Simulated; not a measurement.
# GaPNH (triplet): one geometry, many settings at distance Ga1–N2 = 6.121 Å, part 2 of 2

Gaussian basis; the settings change from run to run.

### 7 CCSD(T) on UHF/cc-pVDZ

The input, in.yaml:

```yaml
crystal:
  periodic: [false, false, false]
  atoms:
    - {symbol: Ga, position_ang: [0.000057, -0.603399, 3.192112]}
    - {symbol: N, position_ang: [-0.000104, 0.032779, -2.895739]}
    - {symbol: P, position_ang: [-0.000047, -0.102708, -4.419481]}
    - {symbol: H, position_ang: [0.000093, 0.673328, 4.123108]}
basis:
  gaussian: {orbitals: cc-pVDZ}
magnetization: {spin_polarized: true, initial_magnetization: 2}
correlation: {method: ccsd_t, electrons: valence, diis_vectors: 12}
output: {forces: true}
```

The run is started by

```
dft run in.yaml --threads 1 --pin off --events-out ev --progress --plain --max-ram 2393MiB
```

Output:

```text
Functional definition: HF
  name "HF"
  cite "Fock, Z. Phys. 61, 126 (1930) doi:10.1007/BF01340294"
  parent pbe
  exchange = exact_x
  correlation = 0
696 factors; integrals over basis functions are off by at most 9.9e-4 eV
mean field evaluation 1: about -63090.2688 eV, gradient 2.8e1 eV
mean field evaluation 2: about -63090.2762 eV, gradient 2.8e1 eV
mean field evaluation 4: about -63093.0412 eV, gradient 1.5e1 eV
mean field evaluation 8: about -63099.0482 eV, gradient 4.2e0 eV
mean field evaluation 16: about -63099.7324 eV, gradient 2.1e-1 eV
mean field evaluation 32: about -63099.7100 eV, gradient 7.5e-1 eV
mean field evaluation 64: about -63099.2188 eV, gradient 6.1e-1 eV
mean field evaluation 96: about -63099.2512 eV, gradient 4.6e-1 eV
mean field evaluation 128: about -63099.7138 eV, gradient 2.5e-6 eV
mean field evaluation 160: about -63097.8951 eV, gradient 2.5e0 eV
mean field evaluation 192: about -63099.5980 eV, gradient 1.8e0 eV
mean field evaluation 224: about -63096.0346 eV, gradient 5.6e-2 eV
mean field evaluation 256: about -63097.7724 eV, gradient 1.1e-2 eV
mean field evaluation 288: about -63098.6186 eV, gradient 3.5e-1 eV
mean field evaluation 320: about -63098.4670 eV, gradient 1.2e0 eV
mean field evaluation 352: about -63098.6208 eV, gradient 1.1e-1 eV
mean field evaluation 384: about -63097.6683 eV, gradient 1.4e-2 eV
mean field evaluation 416: about -63095.9397 eV, gradient 5.6e0 eV
mean field evaluation 448: about -63097.6684 eV, gradient 1.3e-2 eV
mean field evaluation 480: about -63097.6659 eV, gradient 1.0e-3 eV
mean field evaluation 512: about -63096.5816 eV, gradient 4.5e-3 eV
mean field evaluation 544: about -63096.5990 eV, gradient 1.9e-3 eV
mean field evaluation 576: about -63096.5817 eV, gradient 1.4e-2 eV
mean field evaluation 608: about -63096.5991 eV, gradient 1.4e-3 eV
mean field evaluation 640: about -63098.4896 eV, gradient 2.5e-1 eV
mean field evaluation 672: about -63098.4737 eV, gradient 6.3e-2 eV
mean field evaluation 704: about -63098.4757 eV, gradient 1.2e-1 eV
mean field evaluation 736: about -63098.4672 eV, gradient 1.6e-1 eV
mean field evaluation 768: about -63098.4740 eV, gradient 6.5e-2 eV
mean field evaluation 800: about -63098.4762 eV, gradient 1.4e-1 eV
mean field evaluation 832: about -63097.6683 eV, gradient 9.8e-3 eV
mean field evaluation 864: about -63099.2131 eV, gradient 4.9e-4 eV
mean field evaluation 896: about -63097.7724 eV, gradient 2.5e-3 eV
mean field evaluation 928: about -63096.5086 eV, gradient 4.1e-1 eV
mean field evaluation 960: about -63096.4628 eV, gradient 2.8e-1 eV
mean field evaluation 992: about -63096.5914 eV, gradient 4.0e-2 eV
mean field -63099.73359167 eV, -2318.8724389582 hartree, gradient 2.1e-8 eV, S^2 2.903088; 31 other end points of the search recorded, 0 dependent functions left out
determinant -63099.73359167 eV, -2318.8724389582 hartree, with singles and doubles -63109.06033174 eV, -2319.2151903339 hartree
determinant -63099.71383267 eV, -2318.8717128285 hartree, with singles and doubles -63109.04033545 eV, -2319.2144554838 hartree
determinant -63099.19006694 eV, -2318.8524647927 hartree, with singles and doubles -63109.09311374 eV, -2319.2163950503 hartree
determinant -63098.62559838 eV, -2318.8317209560 hartree, with singles and doubles -63107.36466697 eV, -2319.1528758030 hartree
determinant -63098.62524700 eV, -2318.8317080430 hartree, with singles and doubles -63107.36439750 eV, -2319.1528659002 hartree
determinant -63097.77238603 eV, -2318.8003659804 hartree, with singles and doubles -63106.93313808 eV, -2319.1370174089 hartree
determinant -63097.77126489 eV, -2318.8003247790 hartree, with singles and doubles -63106.93225857 eV, -2319.1369850874 hartree
determinant -63097.66815625 eV, -2318.7965356065 hartree, with singles and doubles -63106.56386968 eV, -2319.1234470455 hartree
determinant -63097.66595214 eV, -2318.7964546071 hartree, with singles and doubles -63106.56198098 eV, -2319.1233776368 hartree
determinant -63096.59913568 eV, -2318.7572498251 hartree, with singles and doubles -63105.01895470 eV, -2319.0666724672 hartree
determinant -63096.59911992 eV, -2318.7572492460 hartree, with singles and doubles -63105.01935349 eV, -2319.0666871223 hartree
determinant -63096.59898102 eV, -2318.7572441418 hartree, with singles and doubles -63105.01921083 eV, -2319.0666818796 hartree
determinant -63096.59897041 eV, -2318.7572437518 hartree, with singles and doubles -63105.01921062 eV, -2319.0666818721 hartree
determinant -63096.58177903 eV, -2318.7566119802 hartree, with singles and doubles -63105.00223837 eV, -2319.0660581534 hartree
determinant -63096.58173434 eV, -2318.7566103380 hartree, with singles and doubles -63105.00221142 eV, -2319.0660571628 hartree
determinant -63096.58169678 eV, -2318.7566089577 hartree, with singles and doubles -63105.00173409 eV, -2319.0660396213 hartree
determinant -63096.58164855 eV, -2318.7566071851 hartree, with singles and doubles -63105.00217017 eV, -2319.0660556468 hartree
determinant -63099.73359167 eV, -2318.8724389582 hartree, with singles and doubles -63109.08132793 eV, -2319.2159619296 hartree
determinant -63099.71383267 eV, -2318.8717128285 hartree, with singles and doubles -63109.06151390 eV, -2319.2152337776 hartree
determinant -63099.19006694 eV, -2318.8524647927 hartree, with singles and doubles -63109.09224456 eV, -2319.2163631085 hartree
15 core orbitals not correlated: weight in the atoms' cores, before any rotation towards them, 1.000 or more for the frozen orbitals, at most 0.000 for the correlated occupied ones
reference -63099.19006694 eV, -2318.8524647929 hartree; 13, 11 occupied and 36, 38 virtual orbitals, 696 factors
second order -9.51923596 eV of doubles, -0.00000000 eV of singles
cycle   1  -9.90216972 eV  change    7.9e-6 eV  update   2.5e-5
cycle   2  -9.90217246 eV  change   -2.7e-6 eV  update   7.6e-6
cycle   3  -9.90217113 eV  change    1.3e-6 eV  update   4.8e-6
cycle   4  -9.90217173 eV  change   -6.0e-7 eV  update   2.2e-6
perturbative correction -0.51932353 eV, -0.0190847877 hartree
the calculation of the forces begins
mean field evaluation 1024: about -63099.1901 eV, gradient 1.7e-6 eV
Total energy: -63109.61156220 eV, -2319.2354476797 hartree
Atom 0 at     0.000057    -0.603399     3.192112 Å, force    -0.000006    -0.204073    -0.158187 eV/Å
Atom 1 at    -0.000104     0.032779    -2.895739 Å, force     0.000011    -0.030324    -0.293515 eV/Å
Atom 2 at    -0.000047    -0.102708    -4.419481 Å, force    -0.000011     0.027882     0.290359 eV/Å
Atom 3 at     0.000093     0.673328     4.123108 Å, force     0.000006     0.206515     0.161343 eV/Å
Dipole moment:     0.000016    -0.086160    -0.527903 e Å
```

Wall time 81 s (1 thread of Arm Neoverse V2, shared host); peak memory 0.29 GiB.

From the report: ⟨S²⟩ of the determinant 2.012 (pure triplet: 2.00); correlation -10.4215 eV; T1 0.016; largest double amplitude 0.14.

### 8 HF/cc-pVDZ

Edit in.yaml of step 7 so:

```diff
@@ -9,4 +9,4 @@
   gaussian: {orbitals: cc-pVDZ}
-magnetization: {spin_polarized: true, initial_magnetization: 2}
-correlation: {method: ccsd_t, electrons: valence, diis_vectors: 12}
-output: {forces: true}
+magnetization: {spin_polarized: false, initial_magnetization: 2}
+hamiltonian: {xc: hf}
+output: {orbitals: {seedname: orbitals}}
```

Launched as before.

Output:

```text
Functional definition: HF
  name "HF"
  cite "Fock, Z. Phys. 61, 126 (1930) doi:10.1007/BF01340294"
  parent pbe
  exchange = exact_x
  correlation = 0
696 factors; integrals over basis functions are off by at most 9.9e-4 eV
mean field evaluation 1: about -63089.9975 eV, gradient 3.8e1 eV
mean field evaluation 2: about -63090.0048 eV, gradient 3.8e1 eV
mean field evaluation 4: about -63092.7280 eV, gradient 2.1e1 eV
mean field evaluation 8: about -63099.1157 eV, gradient 1.4e0 eV
mean field evaluation 16: about -63099.1337 eV, gradient 7.9e-6 eV
mean field evaluation 32: about -63099.1228 eV, gradient 2.9e-2 eV
mean field evaluation 64: about -63098.2396 eV, gradient 1.5e0 eV
mean field evaluation 96: about -63098.1652 eV, gradient 2.1e0 eV
mean field evaluation 128: about -63093.2145 eV, gradient 3.3e1 eV
mean field evaluation 160: about -63091.1183 eV, gradient 1.3e1 eV
mean field evaluation 192: about -63064.5639 eV, gradient 4.7e1 eV
mean field -63099.13371803 eV, -2318.8503940088 hartree, gradient 7.9e-6 eV, S^2 2.000000; 3 other end points of the search recorded, 0 dependent functions left out
reference -63099.13371803 eV, -2318.8503940088 hartree; 28, 26 occupied and 36, 38 virtual orbitals, 696 factors
Total energy: -63099.13371803 eV, -2318.8503940088 hartree
```

Wall time 3.2 s (1 thread of Arm Neoverse V2, shared host).

### 9 NEVPT2(2,4)/STO-3G

Edit in.yaml of step 8 so:

```diff
@@ -8,5 +8,5 @@
 basis:
-  gaussian: {orbitals: cc-pVDZ}
+  gaussian: {orbitals: STO-3G}
 magnetization: {spin_polarized: false, initial_magnetization: 2}
-hamiltonian: {xc: hf}
-output: {orbitals: {seedname: orbitals}}
+correlation: {method: sc_nevpt2, electrons: valence, active_space: {window: {electrons: 2, orbitals: 4}, states: [{multiplicity: 3, weights: [1, 0.5, 1, 1]}]}}
+output: {forces: true}
```

Launched as before.

Output:

```text
Functional definition: HF
  name "HF"
  cite "Fock, Z. Phys. 61, 126 (1930) doi:10.1007/BF01340294"
  parent pbe
  exchange = exact_x
  correlation = 0
428 factors; integrals over basis functions are off by at most 5.2e-8 eV
mean field evaluation 1: about -62355.2846 eV, gradient 3.4e1 eV
mean field evaluation 2: about -62355.3119 eV, gradient 3.4e1 eV
mean field evaluation 4: about -62358.0953 eV, gradient 2.5e1 eV
mean field evaluation 8: about -62365.5773 eV, gradient 1.3e1 eV
mean field evaluation 16: about -62370.7853 eV, gradient 4.2e0 eV
mean field evaluation 32: about -62371.3229 eV, gradient 4.6e-2 eV
mean field evaluation 64: about -62371.3288 eV, gradient 1.7e-2 eV
mean field evaluation 96: about -62371.3249 eV, gradient 1.7e-2 eV
mean field evaluation 128: about -62363.1302 eV, gradient 3.4e0 eV
mean field evaluation 160: about -62371.3180 eV, gradient 2.6e-2 eV
mean field evaluation 192: about -62364.0822 eV, gradient 1.3e1 eV
mean field -62371.32921707 eV, -2292.1040719220 hartree, gradient 2.9e-6 eV, S^2 2.000000; 11 other end points of the search recorded, 0 dependent functions left out
reference -62371.32921707 eV, -2292.1040719220 hartree; 28, 26 occupied and 5, 7 virtual orbitals, 428 factors
state -62369.35278944 eV, -2292.0314395464 hartree
state -62369.33179251 eV, -2292.0306679233 hartree
state -62362.04207426 eV, -2291.7627757187 hartree
state -62359.67344620 eV, -2291.6757302430 hartree
state -62369.35278944 eV, -2292.0314395464 hartree; corrected -62375.81061081 eV, -2292.2687601045 hartree
state -62369.33179251 eV, -2292.0306679233 hartree; corrected -62375.78788241 eV, -2292.2679248508 hartree
state -62362.04207426 eV, -2291.7627757187 hartree; corrected -62371.31070005 eV, -2292.1033914341 hartree
state -62359.67344620 eV, -2291.6757302430 hartree; corrected -62366.01664264 eV, -2291.9088384126 hartree
state -62369.16139540 eV, -2292.0244059450 hartree
state -62369.14372815 eV, -2292.0237566856 hartree
state -62362.56722098 eV, -2291.7820745047 hartree
state -62359.41833793 eV, -2291.6663551870 hartree
state -62369.16139540 eV, -2292.0244059450 hartree; corrected -62375.45858276 eV, -2292.2558233122 hartree
state -62369.14372815 eV, -2292.0237566856 hartree; corrected -62375.43603863 eV, -2292.2549948307 hartree
state -62362.56722098 eV, -2291.7820745047 hartree; corrected -62371.24007422 eV, -2292.1007959826 hartree
state -62359.41833793 eV, -2291.6663551870 hartree; corrected -62363.57231556 eV, -2291.8190110493 hartree
state -62369.35278944 eV, -2292.0314395464 hartree; corrected -62375.81061081 eV, -2292.2687601045 hartree
state -62369.33179251 eV, -2292.0306679233 hartree; corrected -62375.78788241 eV, -2292.2679248508 hartree
state -62362.04207426 eV, -2291.7627757187 hartree; corrected -62371.31070005 eV, -2292.1033914341 hartree
state -62359.67344620 eV, -2291.6757302430 hartree; corrected -62366.01664264 eV, -2291.9088384126 hartree
1 active orbitals were swapped for others, from the solution at -62364.49109097 eV, -2291.8527754227 hartree to that at -62364.49548747 eV, -2291.8529369914 hartree; typed "places" are swapped only where nearly empty or full, and so, without "given_window_search", are "orbital_numbers", "shells" and a window whose orbitals a file names under [Active]
the calculation of the forces begins
WARN: the results are in doubt because close orbitals or states may skew the forces
Total energy: -62371.72339849 eV, -2292.1185578219 hartree
Atom 0 at     0.000057    -0.603399     3.192112 Å, force    -0.000057    -2.029425    -1.470455 eV/Å
Atom 1 at    -0.000104     0.032779    -2.895739 Å, force    -0.000131     0.317161     3.509865 eV/Å
Atom 2 at    -0.000047    -0.102708    -4.419481 Å, force     0.000131    -0.314685    -3.508055 eV/Å
Atom 3 at     0.000093     0.673328     4.123108 Å, force     0.000057     2.026948     1.468644 eV/Å
Dipole moment:     0.000014     0.002965    -0.338223 e Å
In doubt: close orbitals or states may skew the forces
```

Run time: 7.5 s. Hardware: 1 thread of Arm Neoverse V2, shared host.

From the report: 16 determinants; active occupations (of the averaged states) 0.71, 0.57, 0.43, 0.29. The program marks this result as in doubt; its last lines say why.

### 10 CISD/def2-SVP

The input, in.yaml:

```yaml
crystal:
  periodic: [false, false, false]
  atoms:
    - {symbol: Ga, position_ang: [0.000057, -0.603399, 3.192112]}
    - {symbol: N, position_ang: [-0.000104, 0.032779, -2.895739]}
    - {symbol: P, position_ang: [-0.000047, -0.102708, -4.419481]}
    - {symbol: H, position_ang: [0.000093, 0.673328, 4.123108]}
basis:
  gaussian: {orbitals: def2-SVP}
magnetization: {spin_polarized: false, initial_magnetization: 2}
correlation: {active_space: {ras: {orbitals: [11, 2, 41], electrons: 24, max_holes: 2, max_particles: 2}, fixed_orbitals: true}}
scf: {lower_state_search: light}
output: {forces: true}
```

Same command.

Output:

```text
Functional definition: HF
  name "HF"
  cite "Fock, Z. Phys. 61, 126 (1930) doi:10.1007/BF01340294"
  parent pbe
  exchange = exact_x
  correlation = 0
674 factors; integrals over basis functions are off by at most 1.2e-3 eV
mean field evaluation 1: about -63079.6492 eV, gradient 3.9e1 eV
mean field evaluation 2: about -63079.6521 eV, gradient 3.9e1 eV
mean field evaluation 4: about -63082.5046 eV, gradient 2.1e1 eV
mean field evaluation 8: about -63088.8499 eV, gradient 1.8e0 eV
mean field evaluation 16: about -63088.8971 eV, gradient 2.1e-4 eV
mean field evaluation 32: about -63088.8859 eV, gradient 1.3e-1 eV
mean field evaluation 64: about -63088.0419 eV, gradient 1.9e-2 eV
mean field evaluation 96: about -63087.1884 eV, gradient 7.8e-2 eV
mean field evaluation 128: about -63055.8786 eV, gradient 4.8e1 eV
mean field -63088.89710323 eV, -2318.4742053533 hartree, gradient 9.0e-8 eV, S^2 2.000000; 9 other end points of the search recorded, 0 dependent functions left out
reference -63088.89710323 eV, -2318.4742053533 hartree; 28, 26 occupied and 41, 43 virtual orbitals, 674 factors
state -63100.18723854 eV, -2318.8891101733 hartree
the calculation of the forces begins
Total energy: -63100.18723854 eV, -2318.8891101733 hartree
Atom 0 at     0.000057    -0.603399     3.192112 Å, force     0.000003     0.116587     0.079646 eV/Å
Atom 1 at    -0.000104     0.032779    -2.895739 Å, force     0.000125    -0.296148    -3.314016 eV/Å
Atom 2 at    -0.000047    -0.102708    -4.419481 Å, force    -0.000125     0.296004     3.324161 eV/Å
Atom 3 at     0.000093     0.673328     4.123108 Å, force    -0.000003    -0.116443    -0.089791 eV/Å
Dipole moment:     0.000018    -0.124058    -0.632828 e Å
```

It took 2 min on 1 thread of Arm Neoverse V2, shared host; peak memory 0.6 GiB.

From the report: 1,703,186 determinants.

### 11 The runs in one table

 † marks a result that the program doubts.

```tsv
level	correlated	functions	energy (eV)	time
CCSD(T) on UHF/STO-3G (relativity set)	valence	33	-62795.1319	4.9 s
BCCD(T) on ROHF/6-31G †	outside noble gas	53	-63095.1348	14 s
MRCISD+Q(relaxed)(2,3)/STO-3G (lowest root of an average)	outside noble gas	33	-62376.9888	3.2 s
CASCI(2,3)/STO-3G		33	-62371.3292	3 s
CASSCF(4,7)/STO-3G (beside a point charge)		33	-62372.6307	5.5 s
CCSD(T) on UHF/cc-pVDZ	valence	64	-63109.6116	81 s
HF/cc-pVDZ		64	-63099.1337	3.2 s
NEVPT2(2,4)/STO-3G (mean of several states) †	valence	33	-62371.7234	7.5 s
CISD/def2-SVP	valence	69	-63100.1872	2 min
```

### 12 Outcome

The summary covers parts 1 to 2.

| quantity | value |
| --- | --- |
| runs | 9 |
| quickest | CASCI(2,3)/STO-3G, 3 s |
| slowest | CISD/def2-SVP, 2 min |

What this shows: Total energies in different bases, with other cores or another treatment of relativity can't be set against each other. CISD/def2-SVP took 41 times as long as CASCI(2,3)/STO-3G; the jobs differ in more than the method.
